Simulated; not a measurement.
# CaFe2As2: the cost of one run

Method: DFT PBE, scalar-relativistic, plane waves, PAW.

## Step 1: The starting structure

Symmetry: Fmmm, No. 69, orthorhombic system. The conventional cell has a = 5.462 Å, b = 5.582 Å, c = 11.512 Å, α = 90.00°, β = 90.00°, γ = 90.00°. Ca (site symmetry mmm) has 8 As at 3.14 to 3.20 Å and 8 Fe at 3.48 Å as nearest neighbours. Fe (site symmetry 222) has 4 As at 2.36 Å as nearest neighbours. 

Structure file:

```
CELL_PARAMETERS angstrom
0.00000 2.79077 5.75598
0.00000 2.79077 -5.75598
-5.46198 0.00000 0.00000
ATOMIC_POSITIONS crystal
Ca 0.00000 0.00000 0.50000
Fe 0.50000 0.00000 0.75000
Fe 0.50000 0.00000 0.25000
As 0.36486 0.63514 0.50000
As 0.63514 0.36486 0.50000
Ca 0.50000 0.50000 0.00000
Fe 0.00000 0.50000 0.25000
Fe 0.00000 0.50000 0.75000
As 0.86486 0.13514 0.00000
As 0.13514 0.86486 0.00000
```

This cell comes from an earlier session at PBE: 17.548 Å³/atom at 0.01 GPa, on a 8×8×8 mesh. The large moments point both ways and cancel.

## Step 2: Field gradients and densities at the nuclei

Input file input.yaml:

```yaml
crystal:
  lattice:
    - [0.0, 2.790765482, 5.7559799]
    - [0.0, 2.790765482, -5.7559799]
    - [-5.4619778244, 0.0, 0.0]
  atoms:
    - { symbol: Ca, position: [1.0, 0.0, -0.5] }
    - { symbol: Fe, position: [0.5, 0.0, -0.25], spin: 1.95 }
    - { symbol: Fe, position: [1.5, 0.0, -0.75], spin: 1.95 }
    - { symbol: As, position: [1.3648632846, -0.3648634264, -0.5] }
    - { symbol: As, position: [0.6351367154, 0.3648634264, -0.5] }
    - { symbol: Ca, position: [1.5, 0.5, 0.0] }
    - { symbol: Fe, position: [1.0, 0.5, 0.25], spin: -1.95 }
    - { symbol: Fe, position: [2.0, 0.5, -0.25], spin: -1.95 }
    - { symbol: As, position: [1.8648634264, 0.1351367154, 0.0] }
    - { symbol: As, position: [1.1351365736, 0.8648632846, 0.0] }
basis:
  ecutwfc: 420
  ecutrho_ratio: 4
kpoints:
  mp_grid: { grid: [8, 8, 8] }
hamiltonian:
  xc: pbe
  pseudopotentials: { kind: paw, frozen_core: stored }
scf:
  occupations: { method: gaussian, width: 0.05 }
  lower_state_search: "off"
output:
  forces: true
  stress: true
  eigenvalues: true
  populations: true
  efg:
    contact_densities: true
    quadrupole_moments_barn: { Ca: -0.0408, As: 0.311, Fe: 0.16 }
magnetization:
  spin_polarized: true
checkpoint:
  read: start.run
  write: ck
  compress: false
  write_wavefunctions: false
  write_every: 100000
```

The run starts from a saved state of the same cell, the folder start.run.

Run with:

```bash
> dft run input.yaml --threads 2 --pin off --max-ram 5120MiB --backend cpu --events-out ev --progress --plain --runs-dir out
```

What time and memory should one allow on 2 threads of Intel Xeon at 2.50GHz (Skylake/Cascade Lake), shared host?

About 3.4 min, with a peak of 2.1 GiB.
